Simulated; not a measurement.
# K3Cd2Os: a trial structure relaxed, part 3 of 4

Aim: relax a trial structure of K3Cd2Os and see where it ends.

DFT PBE, scalar-relativistic, plane waves, PAW. The steps go on from the part before.

## 4. Another rough relaxation

The end of the coarse run is made exact in the group found at a tolerance of 0.06 Å and reduced to its primitive cell.

input.yaml

```yaml
crystal:
  lattice:
    - [2.9450751085, 1.7003399067, 5.5591999367]
    - [-2.9450751085, 1.7003399067, 5.5591999367]
    - [0.0, -3.4006798133, 5.5591999367]
  atoms:
    - { symbol: K, position: [0.0, 0.0, 0.5] }
    - { symbol: K, position: [0.0, 0.5, 0.0] }
    - { symbol: K, position: [0.5, 0.0, 0.0] }
    - { symbol: Cd, position: [0.3565912223, 0.3565912223, 0.3565912223] }
    - { symbol: Cd, position: [0.6434087777, 0.6434087777, 0.6434087777] }
    - { symbol: Os, position: [0.0, 0.0, 0.0] }
basis:
  ecutwfc: 420
kpoints:
  mp_grid: { grid: [6, 6, 6] }
hamiltonian:
  xc: pbe
scf:
  occupations: { method: gaussian, width: 0.1 }
  lower_state_search: "off"
output:
  forces: true
  stress: true
  eigenvalues: true
relax:
  adjacent_minimum: "off"
  f_tol: 0.04
  max_steps: 70
  cell: { stress_tol: 0.4 }
```

Launch:

```console
dft run input.yaml --threads 1 --pin off --max-ram 2560MiB --backend cpu --events-out ev --progress --plain --runs-dir out
```

What it wrote:

```text
Warning: RAYON_NUM_THREADS=1 ignored (pool sized by the plan → 1); use --threads N
Engine: dft, x86_64-unknown-linux-gnu
Pseudopotentials: kind: paw
Pseudopotential: K, paw, valence charge 9, recommended cutoff 420 eV (normal), K.paw
Pseudopotential: Cd, paw, valence charge 20, recommended cutoff 420 eV (normal), Cd.paw
Pseudopotential: Os, paw, valence charge 16, recommended cutoff 420 eV (normal), Os.paw
Functional definition: PBE
  parameter kappa = 0.804
  parameter beta = 0.06672455060314922
  exchange = pbe_x(kappa = kappa, mu = beta*pi^2/3)
  correlation = pbe_c(beta = beta)
Crystal: 6 atoms, lattice volume = 167.030 Å³
Basis set: ecut = 420 eV, 3241 PW (Γ), exchange–correlation on 90×90×90 points (8 copies of the dense FFT grid, shifted against one another)
Bands: 50, of which v1, the nominal top of the filled ones, is band 42 counted from 1 (41 counted from 0)
Symmetry: 12 space group operations
Space group: R-3m (ITA 166), of the structure as read, at distance tolerance 5.5e-5 Å
k-points: 32 of 216
Non-local potential: K, projectors of the file, l = 0: 3, l = 1: 2, l = 2: 2
Non-local potential: Cd, projectors of the file, l = 0: 3, l = 1: 2, l = 2: 2, l = 3: 1
Non-local potential: Os, projectors of the file, l = 0: 3, l = 1: 2, l = 2: 2, l = 3: 1
PAW form: soft (Blöchl's): semilocal exchange-correlation on the pseudo side does not see the compensation charge
PAW one-centre angular grid: K, 110 points (default); XC on 64 Gauss nodes
PAW one-centre angular grid: Cd, 590 points (default); XC on 64 Gauss nodes
PAW one-centre angular grid: Os, 590 points (default); XC on 64 Gauss nodes
Initial density: superposition of atomic densities (neutral atoms: chi_scale 0, normalization atom), corrected by the library's trained network
Initial wavefunctions: pseudopotential atomic-orbital guess
Functional: x = pbe(κ = 0.804, μ = 0.2195149727645171), c = pbe(β = 0.06672455060314922)
SCF iter   1: F=—  HF=-32500.778810 eV  |F-HF|=—  |Δ(HF+E_count)|=         —  Δρ=9.94e-3  dr2=4.49e-1  ethr=1.77e-3  ⟨swp⟩=7.4  Hψ=6094  notcnv=0
preconditioner: auto → Kerker (q_TF=auto, 2.428 Å⁻¹)  [metal: Δε(μ)=0.021 eV  Ē_g=11.092 eV  σ=0.100 eV  W_gap=0.12  n_scr=46 (ndim 8)  ℏωp=20.9 eV  f_vac=0.000  D(μ)=5.89/eV (n_scr^D=52)]
SCF iter   2: F=—  HF=-32500.752751 eV  |F-HF|=—  |Δ(HF+E_count)|=   2.61e-2  Δρ=5.36e-3  dr2=1.53e-1  ethr=5.41e-4  ⟨swp⟩=1.0  Hψ=1856  notcnv=0
SCF iter   3: F=—  HF=-32500.742540 eV  |F-HF|=—  |Δ(HF+E_count)|=   1.02e-2  Δρ=8.13e-4  dr2=1.64e-3  ethr=1.84e-4  ⟨swp⟩=2.0  Hψ=1647  notcnv=0
SCF iter   4: F=—  HF=-32500.742482 eV  |F-HF|=—  |Δ(HF+E_count)|=   5.78e-5  Δρ=2.99e-4  dr2=5.23e-4  ethr=1.98e-6  ⟨swp⟩=2.0  Hψ=1707  notcnv=0
SCF iter   5: F=—  HF=-32500.742407 eV  |F-HF|=—  |Δ(HF+E_count)|=   7.46e-5  Δρ=1.21e-4  dr2=1.17e-4  ethr=6.31e-7  ⟨swp⟩=2.0  Hψ=1751  notcnv=0
SCF iter   6: F=—  HF=-32500.742392 eV  |F-HF|=—  |Δ(HF+E_count)|=   1.51e-5  Δρ=3.01e-5  dr2=4.89e-6  ethr=1.41e-7  ⟨swp⟩=2.0  Hψ=1737  notcnv=0
SCF iter   7: F=—  HF=-32500.742431 eV  |F-HF|=—  |Δ(HF+E_count)|=   3.85e-5  Δρ=1.63e-5  dr2=5.95e-7  ethr=5.89e-9  ⟨swp⟩=2.0  Hψ=2110  notcnv=0
SCF iter   8: F=—  HF=-32500.742431 eV  |F-HF|=—  |Δ(HF+E_count)|=   6.89e-8  Δρ=7.41e-6  dr2=1.36e-7  ethr=1.20e-10  ⟨swp⟩=9.3  Hψ=6807  notcnv=0
SCF iter   9: F=-32500.742431 eV  HF=-32500.742431 eV  |F-HF|=1.55e-8  |Δ(HF+E_count)|=   2.26e-8  Δρ=2.11e-6  dr2=2.16e-8  ethr=1.20e-10  ⟨swp⟩=4.2  Hψ=4726  notcnv=0
SCF 1 converged in 9 iterations: F = -32500.742431 eV  dr2 = 2.16e-8
relax step   1: F+E_penalty+E_count = -32500.74243078 eV  Δ(F+E_penalty+E_count) = +0.000e0 eV  max|allowed force component| = 4.862e-2 eV/Å  Δτ_max = 0.0000 Å  P = -0.169 GPa  Ω = 167.030 Å³  (9 SCF iters, dr2 threshold 1.00e-7 eV, accepted)
Crystal: 6 atoms, lattice volume = 166.298 Å³
Initial density: handed on by an earlier stage of this run
Initial wavefunctions: those handed on with the density
iter 1 solved again at ethr=5.09e-7 eV; its pass at ethr=3.10e-3 eV (dr2=4.23e-4 eV) is discarded
SCF iter   1: F=—  HF=-32500.744536 eV  |F-HF|=—  |Δ(HF+E_count)|=         —  Δρ=3.89e-4  dr2=5.09e-4  ethr=5.09e-7  ⟨swp⟩=2.7  Hψ=6967  notcnv=0
preconditioner: auto → Kerker (q_TF=auto, 2.430 Å⁻¹)  [metal: Δε(μ)=0.021 eV  Ē_g=11.090 eV  σ=0.100 eV  W_gap=0.12  n_scr=46 (ndim 8)  ℏωp=21.0 eV  f_vac=0.000  D(μ)=5.07/eV (n_scr^D=34)]
SCF iter   2: F=—  HF=-32500.744502 eV  |F-HF|=—  |Δ(HF+E_count)|=   3.44e-5  Δρ=2.26e-4  dr2=2.26e-4  ethr=5.09e-7  ⟨swp⟩=1.0  Hψ=1600  notcnv=0
SCF iter   3: F=—  HF=-32500.744452 eV  |F-HF|=—  |Δ(HF+E_count)|=   5.01e-5  Δρ=7.02e-5  dr2=3.19e-5  ethr=2.73e-7  ⟨swp⟩=2.0  Hψ=1777  notcnv=0
SCF iter   4: F=—  HF=-32500.744495 eV  |F-HF|=—  |Δ(HF+E_count)|=   4.32e-5  Δρ=3.75e-5  dr2=4.65e-6  ethr=3.85e-8  ⟨swp⟩=2.0  Hψ=2137  notcnv=0
SCF iter   5: F=—  HF=-32500.744494 eV  |F-HF|=—  |Δ(HF+E_count)|=   1.05e-6  Δρ=1.30e-5  dr2=3.61e-7  ethr=5.60e-9  ⟨swp⟩=2.0  Hψ=2826  notcnv=0
SCF iter   6: F=-32500.744494 eV  HF=-32500.744494 eV  |F-HF|=4.89e-9  |Δ(HF+E_count)|=   6.08e-8  Δρ=3.70e-6  dr2=3.37e-8  ethr=1.78e-10  ⟨swp⟩=5.4  Hψ=5356  notcnv=0
SCF 2 converged in 6 iterations: F = -32500.744494 eV  dr2 = 3.37e-8
relax step   2: F+E_penalty+E_count = -32500.74449383 eV  Δ(F+E_penalty+E_count) = -2.063e-3 eV  max|allowed force component| = 8.504e-3 eV/Å  Δτ_max = 0.0152 Å  P = -0.124 GPa  Ω = 166.298 Å³  energy of the carried Pulay correction = +1.072e-4 eV  (6 SCF iters, dr2 threshold 1.48e-7 eV, accepted)
Initial wavefunctions: pseudopotential atomic-orbital guess (no wavefunctions were taken with the density)
iter 1 solved again at ethr=4.49e-6 eV; its pass at ethr=3.10e-3 eV (dr2=3.73e-3 eV) is discarded
SCF iter   1: F=—  HF=-32500.744362 eV  |F-HF|=—  |Δ(HF+E_count)|=         —  Δρ=8.72e-6  dr2=5.89e-8  ethr=4.49e-6  ⟨swp⟩=2.1  Hψ=8763  notcnv=0
eigensolver tolerance schedule: the retry pair's looser diagonalisation over-reported the residual by 63268.82 of it (diagonalisation noise at an unbounded share of the residual, at the tolerance the schedule requests for it); recorded, not acted on — ethr = c·dr2/N_el stays at c = 1.0e-1
preconditioner: auto → Kerker (q_TF=auto, 2.430 Å⁻¹)  [metal: Δε(μ)=0.021 eV  Ē_g=11.095 eV  σ=0.100 eV  W_gap=0.12  n_scr=46 (ndim 8)  ℏωp=21.0 eV  f_vac=0.000  D(μ)=5.05/eV (n_scr^D=34)]
SCF iter   2: F=—  HF=-32500.744395 eV  |F-HF|=—  |Δ(HF+E_count)|=   3.24e-5  Δρ=4.59e-6  dr2=2.94e-8  ethr=7.09e-11  ⟨swp⟩=3.4  Hψ=4144  notcnv=0
SCF iter   3: F=—  HF=-32500.744395 eV  |F-HF|=—  |Δ(HF+E_count)|=   4.23e-9  Δρ=2.15e-6  dr2=1.15e-8  ethr=3.54e-11  ⟨swp⟩=1.0  Hψ=1600  notcnv=0
iter 4 did not close the SCF: its close was put off for the readings that it lacked (scf_convergence_deferred on its scf_iter line)
SCF iter   4: F=-32500.744395 eV  HF=-32500.744395 eV  |F-HF|=9.75e-10  |Δ(HF+E_count)|=  8.26e-10  Δρ=6.19e-7  dr2=1.69e-9  ethr=1.39e-11  ⟨swp⟩=2.0  Hψ=1787  notcnv=0
iter 5 did not close the SCF: its close was put off for the readings that it lacked (scf_convergence_deferred on its scf_iter line)
SCF iter   5: F=-32500.744395 eV  HF=-32500.744395 eV  |F-HF|=2.76e-10  |Δ(HF+E_count)|=  3.46e-10  Δρ=3.75e-7  dr2=3.40e-10  ethr=2.03e-12  ⟨swp⟩=2.0  Hψ=2157  notcnv=0
SCF iter   6: F=-32500.744395 eV  HF=-32500.744395 eV  |F-HF|=5.09e-11  |Δ(HF+E_count)|=  9.82e-11  Δρ=1.48e-7  dr2=7.07e-11  ethr=1.00e-12  ⟨swp⟩=2.2  Hψ=5042  notcnv=0
SCF 3 converged in 6 iterations: F = -32500.744395 eV  dr2 = 7.07e-11
relax step   3: F+E_penalty+E_count = -32500.74439462 eV  Δ(F+E_penalty+E_count) = +9.922e-5 eV  max|allowed force component| = 8.468e-3 eV/Å  Δτ_max = 0.0000 Å  P = -0.124 GPa  Ω = 166.298 Å³  stress off target by 1.66e-1 GPa  SCF on the basis re-selected at this cell (its energy is not comparable with the rows above)  (6 SCF iters)
basis re-selected at this cell: Δ(F+E_penalty+E_count) = +9.922e-5 eV, ΔP = +0.000 GPa vs the last step (what re-selecting the basis moved, of the pressure what is left beyond the Pulay correction that the steps carried, after the strain that the cell walked since its last selection, with what the two solves' SCF thresholds leave and, on support functions, any second-order correction that the steps lacked; it is no measure of the basis error at this ecutwfc). This SCF's stress stands 1.66e-1 GPa from its target on what of the cell is left free (relax.cell.stress_tol is 4.00e-1 GPa) and its largest allowed force component is 8.47e-3 eV/Å (relax.f_tol is 4.00e-2 eV/Å): within both
SCF converged after 6 iterations
Free energy (F): -32500.744395 eV
Harris-Foulkes:  -32500.744395 eV  (|F-HF|=5.09e-11)
Internal energy: -32500.719132 eV  (E = F + TS)
E sigma→0 (E₀):  -32500.731763 eV
Entropy (-TS):   -0.025263 eV (-4.210 meV/atom)
Fermi energy:    9.060668 eV
--- Per-component energies (eV) ---
  E_band       = -1513.628062
  E_kinetic    = 2337.960760
  E_local      = -10748.726579  (includes V_loc(G=0)·N_el)
  E_nonlocal   = 102.281910
  E_hartree    = 4694.141432
  E_xc         = -1022.759167
  E_vxc        = -1217.873625  (∫ρ·V_xc dr)
  E_paw        = -19522.862033  (= ΣΔE_a)
  E_vpaw       = -1375.553674  (= ΣTr[D̂ρ^β])
  E_aug_tail   = -0.000056  (compensation charges beyond the density's cutoff)
  E_ewald      = -8340.755400
  E_smearing   = -0.025263  (= −TS)
  E_closure    = 0.000000  (closes the sum)
  Σ components = -32500.744395   (vs F -32500.744395, Δ=0.00e0)
--- Forces (eV/Å), atoms counted from 1 ---
  atom   1  K     -0.00000000    -0.00000000     0.00000000
  atom   2  K      0.00000000     0.00000000    -0.00000000
  atom   3  K      0.00000000     0.00000000    -0.00000000
  atom   4  Cd     0.00000000     0.00000000     0.00846811
  atom   5  Cd    -0.00000000    -0.00000000    -0.00846811
  atom   6  Os    -0.00000000     0.00000000     0.00000000
  max |Σ_I F_I| component: 4.63e-18 eV/Å
--- Stress (GPa, compression-positive) ---
       -0.165643       0.000000       0.000000
        0.000000      -0.165643       0.000000
        0.000000       0.000000      -0.039832
  P = ⅓ Tr σ = -0.1237 GPa (-1.237 kbar)
--- Band table (eV; the first three rows and the last of 32) ---
  k-point 0: bands = ["-93.4518", "-93.4516", "-75.4066", "-54.5732", "-54.5732", "-54.4655", "-54.4655", "-54.4629", "-54.4629", "-34.9539", "-34.9539", "-34.6645", "-23.1549", "-22.7251", "-22.7251", "-8.0069", "-7.0182", "-7.0182", "-6.4544", "-6.0480", "-6.0480", "-5.7792", "-5.6484", "-5.6484", "0.5501", "0.6164", "0.6164", "0.6353", "0.6353", "0.6714", "0.8009", "0.8009", "0.8404", "0.8404", "3.5519", "7.5455", "7.8148", "7.8148", "8.4704", "8.4704", "8.7040", "8.8859", "9.9197", "10.3640", "11.3421", "11.3421", "11.3771", "11.4158", "11.4158", "12.6578"]
  k-point 1: bands = ["-93.4518", "-93.4516", "-75.4066", "-54.5732", "-54.5732", "-54.4655", "-54.4653", "-54.4631", "-54.4629", "-34.9539", "-34.9539", "-34.6645", "-23.1308", "-22.7520", "-22.7254", "-7.9027", "-7.0071", "-6.9408", "-6.4314", "-6.0828", "-6.0501", "-5.8509", "-5.7996", "-5.6689", "0.5480", "0.6066", "0.6100", "0.6337", "0.6449", "0.6947", "0.7684", "0.7734", "0.8562", "0.8684", "3.7555", "7.2270", "7.5917", "7.9284", "8.4182", "8.4783", "8.7718", "9.3857", "9.6514", "10.1751", "10.4547", "11.0500", "11.6323", "12.3539", "12.3919", "12.6242"]
  k-point 2: bands = ["-93.4518", "-93.4516", "-75.4066", "-54.5732", "-54.5732", "-54.4656", "-54.4650", "-54.4634", "-54.4628", "-34.9540", "-34.9539", "-34.6645", "-23.0680", "-22.8205", "-22.7259", "-7.6536", "-6.9420", "-6.7250", "-6.3702", "-6.2573", "-6.1118", "-6.0942", "-6.0256", "-5.6821", "0.5499", "0.5870", "0.6045", "0.6434", "0.6512", "0.7173", "0.7241", "0.7482", "0.8738", "0.8975", "4.3467", "6.3040", "7.5053", "8.2528", "8.3639", "8.4952", "8.6117", "9.3983", "9.6452", "9.9100", "10.2975", "11.6015", "12.1439", "12.3612", "12.7642", "12.9354"]
  k-point 31: bands = ["-93.4518", "-93.4516", "-75.4066", "-54.5732", "-54.5732", "-54.4654", "-54.4654", "-54.4629", "-54.4629", "-34.9539", "-34.9539", "-34.6646", "-23.1537", "-22.7249", "-22.7249", "-8.0134", "-7.0186", "-7.0186", "-6.4890", "-6.0510", "-6.0510", "-5.7790", "-5.6500", "-5.6500", "0.5780", "0.6037", "0.6037", "0.6297", "0.6403", "0.6403", "0.8019", "0.8019", "0.8345", "0.8345", "4.2201", "6.6858", "7.9968", "7.9968", "8.6618", "8.6976", "8.8680", "8.8680", "10.2288", "10.5536", "10.5536", "10.7248", "11.8133", "11.9463", "11.9463", "12.1909"]
--- Relaxed structure (2 steps of the walk, 2 accepted, 1 SCFs on fresh bases) ---
  F+E_penalty+E_count = -32500.74439462 eV   max|allowed force component| = 8.468e-3 eV/Å   (the final SCF, on the basis selected at the relaxed cell)
  cell:  # Å, volume = 166.2978 Å³
    - [2.937901496196367, 1.696198219698252, 5.561878715136988]
    - [-2.937901496196367, 1.696198219698252, 5.561878715136988]
    - [6.194027245626884e-35, -3.3923964393464794, 5.561878715152243]
  atoms:
    - { symbol: K, position: [0.0, 0.0, 0.5] }
    - { symbol: K, position: [2.7755575615628914e-17, 0.5, 0.0] }
    - { symbol: K, position: [0.5, 2.7755575615628914e-17, 0.0] }
    - { symbol: Cd, position: [0.35750248954320224, 0.35750248954320224, 0.35750248954320224] }
    - { symbol: Cd, position: [0.6424975104567978, 0.6424975104567978, 0.6424975104567978] }
    - { symbol: Os, position: [1.733586263132172e-20, 1.7335862631321723e-20, 1.733586263157661e-20] }
```

Wall time 25 s (1 thread of Intel Xeon Platinum 8488C (Sapphire Rapids), shared host); peak memory 0.63 GiB.

Relaxation path:

```
step  E - E(step 1) (eV/cell)  largest force component (eV/Å)  pressure (GPa)  volume (Å³)
   1                   0.0000                          0.0486           -0.17       167.03
   2                  -0.0021                          0.0085           -0.12       166.30
   3                  -0.0020                          0.0085           -0.12       166.30
```

Step 1 is the start. Step 3 repeats the geometry before it on a plane-wave basis chosen anew for that cell, so its energy need not be comparable with the rows above.

Lengths and angles in the start's conventional setting:

|  | before | after | change |
| --- | --- | --- | --- |
| a (Å) | 5.890 | 5.876 | -0.2 % |
| b (Å) | 5.890 | 5.876 | -0.2 % |
| c (Å) | 16.678 | 16.686 | 0.0 % |
| volume (Å³/atom) | 27.84 | 27.72 | -0.4 % |
| shortest distance (Å) | 2.945 | 2.938 | -0.2 % |
| space group (0.01 Å) | R-3m | R-3m | same |

The run keeps the 12 symmetry operations of the start, so it could not have lowered the symmetry.

## 5. Spin check on a coarse mesh

input.yaml

```yaml
crystal:
  lattice:
    - [2.9379014962, 1.6961982197, 5.5618787151]
    - [-2.9379014962, 1.6961982197, 5.5618787151]
    - [0.0, -3.3923964394, 5.5618787151]
  atoms:
    - { symbol: K, position: [0.0, 0.0, 0.5] }
    - { symbol: K, position: [0.0, 0.5, 0.0] }
    - { symbol: K, position: [0.5, 0.0, 0.0] }
    - { symbol: Cd, position: [0.3575024895, 0.3575024895, 0.3575024895] }
    - { symbol: Cd, position: [0.6424975105, 0.6424975105, 0.6424975105] }
    - { symbol: Os, position: [0.0, 0.0, 0.0], spin: 1.0 }
basis:
  ecutwfc: 420
kpoints:
  mp_grid: { grid: [6, 6, 6] }
hamiltonian:
  xc: pbe
scf:
  occupations: { method: gaussian, width: 0.1 }
  lower_state_search: "off"
output:
  forces: true
  stress: true
  eigenvalues: true
  populations: true
magnetization:
  spin_polarized: true
```

Launch:

```console
dft run input.yaml --threads 1 --pin off --max-ram 2560MiB --backend cpu --events-out ev --progress --plain --runs-dir out
```

What it wrote (excerpt; [...] marks lines left out):

```text
[...]
SCF converged after 18 iterations
Magnetization: 0.3771 μB (41.6886 up, 41.3114 down)
Absolute magnetization: 0.4958 μB (∫|ρ↑−ρ↓|, with the PAW one-centre terms)
Spin contamination: 0.0189 ħ² per cell (⟨S²⟩ above its minimum at these occupations)
[...]
        0.000000       0.000000      -0.020662
  P = ⅓ Tr σ = -0.0816 GPa (-0.816 kbar)
--- Band table (eV; the first three rows and the last of 64) ---
[...]
--- Löwdin populations: 6 sites ---
  site symbol       q [e]    m [muB]
     0      K      8.6172    -0.0083
     1      K      8.6172    -0.0083
     2      K      8.6172    -0.0083
     3     Cd     19.4165     0.0013
     4     Cd     19.4165     0.0013
     5     Os     17.0797     0.4265
  spilling = 0.014887 (of n_electrons = 83.000000)
```

Wall time 28 s (1 thread of Intel Xeon Platinum 8488C (Sapphire Rapids), shared host); peak memory 0.76 GiB.

Per atom:

```tsv
atom	moment in the atom's sphere (μB)	Löwdin electrons
K1	0.00	8.62
K2	0.00	8.62
K3	0.00	8.62
Cd4	-0.01	19.42
Cd5	-0.01	19.42
Os6	0.39	17.08
```

The Löwdin counts miss 1.24 of the 83 electrons, which the atomic orbitals do not span, so they are no charges.

The same cell is solved with trial moments on Os. The largest site moment that stays is 0.39 μB and the cell's total 0.38 μB. The workflow keeps spin only above 0.25 μB on a site, so spin is kept from here on.

[end of part 3 of 4]
